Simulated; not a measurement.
# CsReAs4: from a guess to a relaxed structure, part 4 of 4

Aim: relax a trial structure of CsReAs4 and see where it ends.

DFT PBE, scalar-relativistic, plane waves, PAW. The steps go on from the part before.

## Step 6: Relaxation on the finer mesh

The end of the coarse run is made exact in the group found at a tolerance of 0.06 Å and reduced to its primitive cell.

Contents of input.yaml:

```yaml
crystal:
  lattice:
    - [7.1141070195, 0.0, 0.0]
    - [-3.5570535098, 6.1609974041, 0.0]
    - [0.0, 0.0, 3.3552258454]
  atoms:
    - { symbol: Cs, position: [0.0, 0.0, 0.0] }
    - { symbol: Re, position: [0.3333333333, 0.6666666667, 0.0] }
    - { symbol: As, position: [0.6666666667, 0.3333333333, 0.0] }
    - { symbol: As, position: [0.0207401032, 0.5103700516, 0.5] }
    - { symbol: As, position: [0.4896299484, 0.5103700516, 0.5] }
    - { symbol: As, position: [0.4896299484, 0.9792598968, 0.5] }
basis:
  ecutwfc: 420
kpoints:
  mp_grid: { grid: [6, 6, 12] }
hamiltonian:
  xc: pbe
scf:
  occupations: { method: gaussian, width: 0.1 }
output:
  forces: true
  stress: true
  eigenvalues: true
relax:
  adjacent_minimum: "off"
  f_tol: 0.01
  max_steps: 80
  cell: { stress_tol: 0.05 }
```

On the command line:

```bash
dft run input.yaml --threads 1 --pin off --max-ram 2560MiB --backend cpu --events-out ev --progress --plain --runs-dir out
```

Output:

```text
Warning: RAYON_NUM_THREADS=1 ignored (pool sized by the plan → 1); use --threads N
Engine: dft, aarch64-unknown-linux-gnu
Pseudopotentials: kind: paw
Pseudopotential: Cs, paw, valence charge 9, recommended cutoff 420 eV (normal), Cs.paw
Pseudopotential: Re, paw, valence charge 15, recommended cutoff 420 eV (normal), Re.paw
Pseudopotential: As, paw, valence charge 15, recommended cutoff 420 eV (normal), As.paw
Functional definition: PBE
  parameter kappa = 0.804
  parameter beta = 0.06672455060314922
  exchange = pbe_x(kappa = kappa, mu = beta*pi^2/3)
  correlation = pbe_c(beta = beta)
Crystal: 6 atoms, lattice volume = 147.060 Å³
Basis set: ecut = 420 eV, 2897 PW (Γ), exchange–correlation on 96×96×48 points (8 copies of the dense FFT grid, shifted against one another)
Bands: 51, of which v1, the nominal top of the filled ones, is band 42 counted from 1 (41 counted from 0)
Symmetry: 12 space group operations
Space group: P-6m2 (ITA 187), of the structure as read, at distance tolerance 5.3e-5 Å
k-points: 49 of 432 (time reversal used)
Non-local potential: Cs, projectors of the file, l = 0: 3, l = 1: 2, l = 2: 2, l = 3: 2
Non-local potential: Re, projectors of the file, l = 0: 3, l = 1: 2, l = 2: 2, l = 3: 1
Non-local potential: As, projectors of the file, l = 0: 2, l = 1: 2, l = 2: 3, l = 3: 1
PAW form: soft (Blöchl's): semilocal exchange-correlation on the pseudo side does not see the compensation charge
PAW one-centre angular grid: Cs, 194 points (default); XC on 64 Gauss nodes
PAW one-centre angular grid: Re, 590 points (default); XC on 64 Gauss nodes
PAW one-centre angular grid: As, 590 points (default); XC on 64 Gauss nodes
Initial density: superposition of atomic densities (neutral atoms: chi_scale 0, normalization atom), corrected by the library's trained network
Initial wavefunctions: pseudopotential atomic-orbital guess
Functional: x = pbe(κ = 0.804, μ = 0.2195149727645171), c = pbe(β = 0.06672455060314922)
SCF iter   1: F=—  HF=-35962.235376 eV  |F-HF|=—  |Δ(HF+E_count)|=         —  Δρ=6.03e-3  dr2=9.94e-2  ethr=1.77e-3  ⟨swp⟩=6.5  Hψ=8904  notcnv=0  defer=2
preconditioner: auto → Kerker (q_TF=auto, 2.485 Å⁻¹)  [metal: Δε(μ)=0.006 eV  Ē_g=8.479 eV  σ=0.100 eV  W_gap=0.03  n_scr=32 (ndim 8)  ℏωp=17.9 eV  f_vac=0.000  D(μ)=4.21/eV (n_scr^D=32)]
SCF iter   2: F=—  HF=-35962.227954 eV  |F-HF|=—  |Δ(HF+E_count)|=   7.42e-3  Δρ=3.53e-3  dr2=3.83e-2  ethr=1.18e-4  ⟨swp⟩=1.0  Hψ=2891  notcnv=0  defer=2
SCF iter   3: F=—  HF=-35962.222351 eV  |F-HF|=—  |Δ(HF+E_count)|=   5.60e-3  Δρ=6.40e-4  dr2=1.95e-3  ethr=4.56e-5  ⟨swp⟩=2.0  Hψ=2645  notcnv=0  defer=2
SCF iter   4: F=—  HF=-35962.222094 eV  |F-HF|=—  |Δ(HF+E_count)|=   2.56e-4  Δρ=2.63e-4  dr2=3.75e-4  ethr=2.32e-6  ⟨swp⟩=2.0  Hψ=3112  notcnv=0  defer=2
SCF iter   5: F=—  HF=-35962.222042 eV  |F-HF|=—  |Δ(HF+E_count)|=   5.25e-5  Δρ=1.22e-4  dr2=1.16e-4  ethr=4.46e-7  ⟨swp⟩=2.1  Hψ=4193  notcnv=0  defer=2
SCF iter   6: F=—  HF=-35962.222008 eV  |F-HF|=—  |Δ(HF+E_count)|=   3.37e-5  Δρ=8.31e-5  dr2=4.89e-5  ethr=1.38e-7  ⟨swp⟩=2.0  Hψ=4122  notcnv=0  defer=2
SCF iter   7: F=—  HF=-35962.221994 eV  |F-HF|=—  |Δ(HF+E_count)|=   1.36e-5  Δρ=3.80e-5  dr2=8.32e-6  ethr=5.82e-8  ⟨swp⟩=2.0  Hψ=4225  notcnv=0  defer=8
SCF iter   8: F=—  HF=-35962.221992 eV  |F-HF|=—  |Δ(HF+E_count)|=   1.93e-6  Δρ=1.32e-5  dr2=3.67e-7  ethr=9.91e-9  ⟨swp⟩=2.0  Hψ=3229  notcnv=0  defer=8
SCF iter   9: F=-35962.221993 eV  HF=-35962.221993 eV  |F-HF|=2.40e-8  |Δ(HF+E_count)|=   2.32e-7  Δρ=3.07e-6  dr2=1.93e-8  ethr=1.19e-10  ⟨swp⟩=9.0  Hψ=10456  notcnv=0
SCF 1 converged in 9 iterations: F = -35962.221993 eV  dr2 = 1.93e-8
relax step   1: F+E_penalty+E_count = -35962.22199266 eV  Δ(F+E_penalty+E_count) = +0.000e0 eV  max|allowed force component| = 3.388e-2 eV/Å  Δτ_max = 0.0000 Å  P = -0.412 GPa  Ω = 147.060 Å³  (9 SCF iters, dr2 threshold 1.00e-7 eV, accepted)
Crystal: 6 atoms, lattice volume = 146.120 Å³
Basis set: ecut = 420 eV, 2873 PW (Γ), exchange–correlation on 96×96×48 points (8 copies of the dense FFT grid, shifted against one another)
Initial density: handed on by an earlier stage of this run
Initial wavefunctions: those handed on with the density
iter 1 solved again at ethr=1.52e-5 eV; its pass at ethr=3.10e-3 eV (dr2=1.27e-2 eV) is discarded
SCF iter   1: F=—  HF=-35962.238729 eV  |F-HF|=—  |Δ(HF+E_count)|=         —  Δρ=1.97e-3  dr2=1.33e-2  ethr=1.52e-5  ⟨swp⟩=2.0  Hψ=11824  notcnv=0
preconditioner: auto → Kerker (q_TF=auto, 2.488 Å⁻¹)  [metal: Δε(μ)=0.015 eV  Ē_g=8.557 eV  σ=0.100 eV  W_gap=0.09  n_scr=32 (ndim 8)  ℏωp=17.9 eV  f_vac=0.000  D(μ)=3.72/eV (n_scr^D=20)]
SCF iter   2: F=—  HF=-35962.237407 eV  |F-HF|=—  |Δ(HF+E_count)|=   1.32e-3  Δρ=1.22e-3  dr2=5.79e-3  ethr=1.52e-5  ⟨swp⟩=1.0  Hψ=2499  notcnv=0
SCF iter   3: F=—  HF=-35962.236405 eV  |F-HF|=—  |Δ(HF+E_count)|=   1.00e-3  Δρ=2.14e-4  dr2=1.63e-4  ethr=6.89e-6  ⟨swp⟩=2.0  Hψ=2916  notcnv=0
SCF iter   4: F=—  HF=-35962.236386 eV  |F-HF|=—  |Δ(HF+E_count)|=   1.91e-5  Δρ=9.66e-5  dr2=6.02e-5  ethr=1.94e-7  ⟨swp⟩=2.0  Hψ=3808  notcnv=0
SCF iter   5: F=—  HF=-35962.236366 eV  |F-HF|=—  |Δ(HF+E_count)|=   2.03e-5  Δρ=5.76e-5  dr2=2.27e-5  ethr=7.17e-8  ⟨swp⟩=2.0  Hψ=4035  notcnv=0
SCF iter   6: F=—  HF=-35962.236360 eV  |F-HF|=—  |Δ(HF+E_count)|=   5.71e-6  Δρ=2.40e-5  dr2=4.05e-6  ethr=2.70e-8  ⟨swp⟩=2.0  Hψ=3312  notcnv=0
SCF iter   7: F=-35962.236359 eV  HF=-35962.236359 eV  |F-HF|=2.43e-7  |Δ(HF+E_count)|=   1.08e-6  Δρ=9.60e-6  dr2=4.03e-7  ethr=7.14e-10  ⟨swp⟩=4.3  Hψ=10528  notcnv=0
SCF 2 converged in 7 iterations: F = -35962.236359 eV  dr2 = 4.03e-7
relax step   2: F+E_penalty+E_count = -35962.23635851 eV  Δ(F+E_penalty+E_count) = -1.437e-2 eV  max|allowed force component| = 1.080e-1 eV/Å  Δτ_max = 0.0023 Å  P = +0.584 GPa  Ω = 146.120 Å³  energy of the carried Pulay correction = +1.618e-4 eV  (7 SCF iters, dr2 threshold 6.00e-7 eV, accepted)
Crystal: 6 atoms, lattice volume = 147.077 Å³
iter 1 solved again at ethr=2.81e-6 eV; its pass at ethr=3.10e-3 eV (dr2=2.36e-3 eV) is discarded
SCF iter   1: F=—  HF=-35962.241652 eV  |F-HF|=—  |Δ(HF+E_count)|=         —  Δρ=6.88e-4  dr2=2.41e-3  ethr=2.81e-6  ⟨swp⟩=2.0  Hψ=10625  notcnv=0
preconditioner: auto → Kerker (q_TF=auto, 2.485 Å⁻¹)  [metal: Δε(μ)=0.013 eV  Ē_g=8.526 eV  σ=0.100 eV  W_gap=0.08  n_scr=32 (ndim 8)  ℏωp=17.9 eV  f_vac=0.000  D(μ)=3.71/eV (n_scr^D=20)]
SCF iter   2: F=—  HF=-35962.241442 eV  |F-HF|=—  |Δ(HF+E_count)|=   2.10e-4  Δρ=4.24e-4  dr2=1.06e-3  ethr=2.81e-6  ⟨swp⟩=1.0  Hψ=2499  notcnv=0
SCF iter   3: F=—  HF=-35962.241268 eV  |F-HF|=—  |Δ(HF+E_count)|=   1.73e-4  Δρ=9.20e-5  dr2=4.85e-5  ethr=1.26e-6  ⟨swp⟩=2.0  Hψ=2902  notcnv=0
SCF iter   4: F=—  HF=-35962.241253 eV  |F-HF|=—  |Δ(HF+E_count)|=   1.58e-5  Δρ=4.24e-5  dr2=1.43e-5  ethr=5.77e-8  ⟨swp⟩=2.0  Hψ=4163  notcnv=0
SCF iter   5: F=—  HF=-35962.241247 eV  |F-HF|=—  |Δ(HF+E_count)|=   5.39e-6  Δρ=2.75e-5  dr2=5.37e-6  ethr=1.71e-8  ⟨swp⟩=2.0  Hψ=4284  notcnv=0
SCF iter   6: F=-35962.241245 eV  HF=-35962.241246 eV  |F-HF|=3.94e-7  |Δ(HF+E_count)|=   1.75e-6  Δρ=1.07e-5  dr2=5.71e-7  ethr=7.14e-10  ⟨swp⟩=4.3  Hψ=10540  notcnv=0
the search or the solves at the SCF's close seem to have found levels that the self-consistency loop had missed (the run counts 1). By its estimate they hold under 1e-12 electrons; where the run keeps them, the occupations were computed again with them
SCF 3 converged in 6 iterations: F = -35962.241245 eV  dr2 = 5.71e-7
relax step   3: F+E_penalty+E_count = -35962.24124519 eV  Δ(F+E_penalty+E_count) = -4.887e-3 eV  max|allowed force component| = 3.040e-2 eV/Å  Δτ_max = 0.0080 Å  P = +0.166 GPa  Ω = 147.077 Å³  energy of the carried Pulay correction = -2.996e-6 eV  (6 SCF iters, dr2 threshold 6.00e-7 eV, accepted)
[... 11 lines left out ...]
relax step   4: F+E_penalty+E_count = -35962.24200280 eV  Δ(F+E_penalty+E_count) = -7.576e-4 eV  max|allowed force component| = 1.908e-2 eV/Å  Δτ_max = 0.0042 Å  P = +0.022 GPa  Ω = 147.684 Å³  energy of the carried Pulay correction = -1.069e-4 eV  (6 SCF iters, dr2 threshold 1.06e-7 eV, accepted)
[... 12 lines left out ...]
relax step   5: F+E_penalty+E_count = -35962.24233480 eV  Δ(F+E_penalty+E_count) = -3.320e-4 eV  max|allowed force component| = 1.095e-2 eV/Å  Δτ_max = 0.0056 Å  P = +0.033 GPa  Ω = 148.123 Å³  energy of the carried Pulay correction = -1.819e-4 eV  (7 SCF iters, dr2 threshold 2.27e-8 eV, accepted)
[... 11 lines left out ...]
relax step   6: F+E_penalty+E_count = -35962.24234342 eV  Δ(F+E_penalty+E_count) = -8.623e-6 eV  max|allowed force component| = 4.420e-3 eV/Å  Δτ_max = 0.0001 Å  P = -0.018 GPa  Ω = 148.307 Å³  energy of the carried Pulay correction = -2.132e-4 eV  (6 SCF iters, dr2 threshold 7.73e-9 eV, accepted)
Basis set: ecut = 420 eV, 2915 PW (Γ), exchange–correlation on 100×100×48 points (8 copies of the dense FFT grid, shifted against one another)
Initial wavefunctions: pseudopotential atomic-orbital guess (no wavefunctions were taken with the density)
iter 1 solved again at ethr=2.01e-7 eV; its pass at ethr=3.10e-3 eV (dr2=1.69e-4 eV) is discarded
SCF iter   1: F=—  HF=-35962.242589 eV  |F-HF|=—  |Δ(HF+E_count)|=         —  Δρ=3.77e-5  dr2=2.14e-7  ethr=2.01e-7  ⟨swp⟩=3.0  Hψ=14486  notcnv=0
preconditioner: auto → Kerker (q_TF=auto, 2.482 Å⁻¹)  [metal: Δε(μ)=0.015 eV  Ē_g=8.504 eV  σ=0.100 eV  W_gap=0.09  n_scr=32 (ndim 8)  ℏωp=17.8 eV  f_vac=0.000  D(μ)=3.48/eV (n_scr^D=20)]
SCF iter   2: F=—  HF=-35962.242600 eV  |F-HF|=—  |Δ(HF+E_count)|=   1.12e-5  Δρ=1.93e-5  dr2=5.95e-8  ethr=2.54e-10  ⟨swp⟩=2.0  Hψ=4562  notcnv=0
SCF iter   3: F=—  HF=-35962.242602 eV  |F-HF|=—  |Δ(HF+E_count)|=   1.85e-6  Δρ=2.64e-6  dr2=3.40e-9  ethr=7.08e-11  ⟨swp⟩=2.0  Hψ=4556  notcnv=0
SCF iter   4: F=—  HF=-35962.242602 eV  |F-HF|=—  |Δ(HF+E_count)|=   2.32e-8  Δρ=6.07e-7  dr2=1.46e-9  ethr=4.05e-12  ⟨swp⟩=2.1  Hψ=4133  notcnv=0
SCF iter   5: F=—  HF=-35962.242602 eV  |F-HF|=—  |Δ(HF+E_count)|=  4.37e-11  Δρ=2.49e-7  dr2=5.43e-10  ethr=1.74e-12  ⟨swp⟩=2.0  Hψ=2824  notcnv=0
SCF iter   6: F=—  HF=-35962.242602 eV  |F-HF|=—  |Δ(HF+E_count)|=  1.60e-10  Δρ=9.76e-8  dr2=7.37e-11  ethr=1.00e-12  ⟨swp⟩=2.0  Hψ=3151  notcnv=0
SCF iter   7: F=-35962.242602 eV  HF=-35962.242602 eV  |F-HF|=7.28e-12  |Δ(HF+E_count)|=  7.28e-12  Δρ=3.49e-8  dr2=4.72e-12  ethr=1.00e-12  ⟨swp⟩=4.1  Hψ=7342  notcnv=0
SCF 7 converged in 7 iterations: F = -35962.242602 eV  dr2 = 4.72e-12
relax step   7: F+E_penalty+E_count = -35962.24260234 eV  Δ(F+E_penalty+E_count) = -2.589e-4 eV  max|allowed force component| = 4.438e-3 eV/Å  Δτ_max = 0.0000 Å  P = -0.017 GPa  Ω = 148.307 Å³  stress off target by 1.95e-2 GPa  SCF on the basis re-selected at this cell (its energy is not comparable with the rows above)  (7 SCF iters)
basis re-selected at this cell: Δ(F+E_penalty+E_count) = -2.589e-4 eV, ΔP = +0.001 GPa vs the last step (what re-selecting the basis moved, of the pressure what is left beyond the Pulay correction that the steps carried, after the strain that the cell walked since its last selection, with what the two solves' SCF thresholds leave and, on support functions, any second-order correction that the steps lacked; it is no measure of the basis error at this ecutwfc). The dense FFT grid was sized anew with the basis: this SCF ran on 50×50×24 points, the steps before it on 48×48×24, so part of this shift can come from that change (see relax.cell in the input reference). This SCF's stress stands 1.95e-2 GPa from its target on what of the cell is left free (relax.cell.stress_tol is 5.00e-2 GPa) and its largest allowed force component is 4.44e-3 eV/Å (relax.f_tol is 1.00e-2 eV/Å): within both
SCF converged after 7 iterations
Free energy (F): -35962.242602 eV
Harris-Foulkes:  -35962.242602 eV  (|F-HF|=7.28e-12)
Internal energy: -35962.225199 eV  (E = F + TS)
E sigma→0 (E₀):  -35962.233901 eV
Entropy (-TS):   -0.017403 eV (-2.901 meV/atom)
Fermi energy:    10.486217 eV
--- Per-component energies (eV) ---
  E_band       = -1203.191422
  E_kinetic    = 1092.395030
  E_local      = -10489.680406  (includes V_loc(G=0)·N_el)
  E_nonlocal   = -2600.302183
  E_hartree    = 5387.538429
  E_xc         = -893.592602
  E_vxc        = -745.678594  (∫ρ·V_xc dr)
  E_paw        = -21066.178008  (= ΣΔE_a)
  E_vpaw       = 764.998005  (= ΣTr[D̂ρ^β])
  E_aug_tail   = -0.000051  (compensation charges beyond the density's cutoff)
  E_ewald      = -7392.405409
  E_smearing   = -0.017403  (= −TS)
  E_closure    = 0.000000  (closes the sum)
  Σ components = -35962.242602   (vs F -35962.242602, Δ=0.00e0)
--- Forces (eV/Å), atoms counted from 1 ---
  atom   1  Cs    -0.00000000    -0.00000000     0.00000000
  atom   2  Re    -0.00000000    -0.00000000     0.00000000
  atom   3  As     0.00000000     0.00000000     0.00000000
  atom   4  As     0.00384376     0.00221920     0.00000000
  atom   5  As    -0.00384376     0.00221920     0.00000000
  atom   6  As     0.00000000    -0.00443839     0.00000000
  max |Σ_I F_I| component: 6.94e-17 eV/Å
--- Stress (GPa, compression-positive) ---
       -0.019489       0.000000       0.000000
        0.000000      -0.019489       0.000000
        0.000000       0.000000      -0.010715
  P = ⅓ Tr σ = -0.0166 GPa (-0.166 kbar)
--- Band table (eV; the first three rows and the last of 49) ---
  k-point 0: bands = ["-69.4951", "-31.4220", "-31.4137", "-31.4137", "-25.7254", "-25.6975", "-25.6975", "-25.6362", "-25.6362", "-25.1302", "-25.1302", "-25.1286", "-25.1242", "-25.1242", "-25.1236", "-25.1144", "-25.1094", "-25.1094", "-25.1079", "-25.1079", "-25.1076", "-25.1076", "-25.1068", "-25.1026", "-12.1863", "-3.1565", "-0.5835", "-0.5835", "-0.0547", "0.9311", "0.9311", "2.8992", "6.4722", "6.4962", "6.4962", "7.7752", "7.7752", "8.4777", "8.4777", "9.8366", "10.1126", "10.3609", "11.9401", "11.9401", "13.0194", "13.0974", "13.0974", "13.8036", "13.9870", "14.4007", "14.4007"]
  k-point 1: bands = ["-69.4949", "-31.4299", "-31.4130", "-31.4130", "-25.7245", "-25.6978", "-25.6978", "-25.6362", "-25.6362", "-25.1301", "-25.1301", "-25.1280", "-25.1245", "-25.1235", "-25.1235", "-25.1137", "-25.1094", "-25.1094", "-25.1079", "-25.1079", "-25.1077", "-25.1077", "-25.1071", "-25.1026", "-12.1496", "-3.0653", "-0.5292", "-0.5292", "0.0290", "0.9729", "0.9729", "2.5796", "6.3980", "6.3980", "6.5318", "7.8351", "7.8351", "8.5138", "8.5138", "8.6698", "10.4265", "11.0068", "11.9684", "11.9684", "12.3419", "12.3419", "13.1073", "13.3974", "14.2720", "14.7294", "14.7294"]
  k-point 2: bands = ["-69.4943", "-31.4513", "-31.4110", "-31.4110", "-25.7220", "-25.6984", "-25.6984", "-25.6363", "-25.6363", "-25.1297", "-25.1297", "-25.1284", "-25.1246", "-25.1213", "-25.1213", "-25.1121", "-25.1095", "-25.1095", "-25.1082", "-25.1082", "-25.1077", "-25.1077", "-25.1077", "-25.1025", "-12.0467", "-2.7948", "-0.3741", "-0.3741", "0.2555", "1.0908", "1.0908", "1.8094", "6.1501", "6.1501", "6.4656", "7.5653", "8.0206", "8.0206", "8.5685", "8.5685", "10.6157", "11.0492", "11.0492", "11.5230", "12.0340", "12.1462", "12.1462", "13.9296", "14.8926", "14.8926", "15.3578"]
  k-point 48: bands = ["-69.4917", "-31.5383", "-31.4029", "-31.4029", "-25.7120", "-25.7009", "-25.7009", "-25.6364", "-25.6364", "-25.1354", "-25.1284", "-25.1268", "-25.1166", "-25.1157", "-25.1150", "-25.1108", "-25.1107", "-25.1103", "-25.1080", "-25.1079", "-25.1069", "-25.1065", "-25.1058", "-25.1031", "-11.5736", "-0.6863", "-0.1552", "-0.0790", "0.0640", "0.4408", "1.5952", "1.6944", "4.7370", "4.8424", "5.5881", "7.1829", "7.1946", "7.8137", "9.1281", "9.3136", "9.4375", "9.4438", "10.3393", "10.5701", "10.9867", "11.7353", "12.0982", "13.4317", "13.8769", "14.8474", "14.9844"]
--- Relaxed structure (6 steps of the walk, 6 accepted, 1 SCFs on fresh bases) ---
  F+E_penalty+E_count = -35962.24260234 eV   max|allowed force component| = 4.438e-3 eV/Å   (the final SCF, on the basis selected at the relaxed cell)
  cell:  # Å, volume = 148.3070 Å³
    - [7.218821841509902, 2.9292377418452343e-11, 0.0]
    - [-3.6094109207803187, 6.251683100126891, 0.0]
    - [0.0, 0.0, 3.2862332318221292]
  atoms:
    - { symbol: Cs, position: [2.984225555302151e-20, 7.039134097098625e-20, 0.0] }
    - { symbol: Re, position: [0.33333333333333326, 0.6666666666666667, 0.0] }
    - { symbol: As, position: [0.6666666666666667, 0.33333333333333337, 0.0] }
    - { symbol: As, position: [0.023250013078790488, 0.5116250065393954, 0.49999999999999994] }
    - { symbol: As, position: [0.48837499346060476, 0.5116250065393952, 0.49999999999999994] }
    - { symbol: As, position: [0.4883749934606048, 0.9767499869212096, 0.49999999999999994] }
```

Run time: 4.2 min. Hardware: 1 thread of Arm Neoverse V2, shared host; peak memory 0.57 GiB.

Step by step:

```csv
step,energy from step 1 (eV/cell),largest force component (eV/Å),pressure (GPa),volume (Å³)
1,0.0000,0.0339,-0.41,147.06
2,-0.0144,0.1080,0.58,146.12
3,-0.0193,0.0304,0.17,147.08
4,-0.0200,0.0191,0.02,147.68
5,-0.0203,0.0109,0.03,148.12
6,-0.0203,0.0044,-0.02,148.31
7,-0.0206,0.0044,-0.02,148.31
```

Step 1 is the start. Step 7 repeats the geometry before it on a plane-wave basis chosen anew for that cell, so its energy need not be comparable with the rows above.

|  | before | after | change |
| --- | --- | --- | --- |
| a (Å) | 7.114 | 7.219 | +1.5 % |
| b (Å) | 7.114 | 7.219 | +1.5 % |
| c (Å) | 3.355 | 3.286 | -2.1 % |
| volume (Å³/atom) | 24.51 | 24.72 | +0.8 % |
| shortest distance (Å) | 2.554 | 2.541 | -0.5 % |
| space group (0.01 Å) | P-6m2 | P-6m2 | same |

Forces and stress were held to the start's 12 operations: a distortion of lower symmetry was not tested.

## Step 7: Outcome

This closing draws on all 4 parts. Changes of volume or cell count from the first structure of part 1.

| quantity | value |
| --- | --- |
| symmetry at the end (tolerance 0.05 Å) | space group P-6m2 (No. 187) |
| conventional cell | a = 7.219 Å, b = 7.219 Å, c = 3.286 Å, α = 90.00°, β = 90.00°, γ = 120.00° |
| volume | 24.72 Å³/atom |
| energy over the elements | +0.19 eV/atom |
| gap on the mesh | none (metal) |

**Reading.** The space group P-6m2 (No. 187) is kept, and the volume per atom shrinks by 11.8 % from the first guess. The formation energy is positive, so the separate elements lie lower. No finished test with a distortion of lower symmetry is shown, so the end may be a saddle point. The runs treat Re without spin-orbit coupling. Other magnetic orders were not searched.
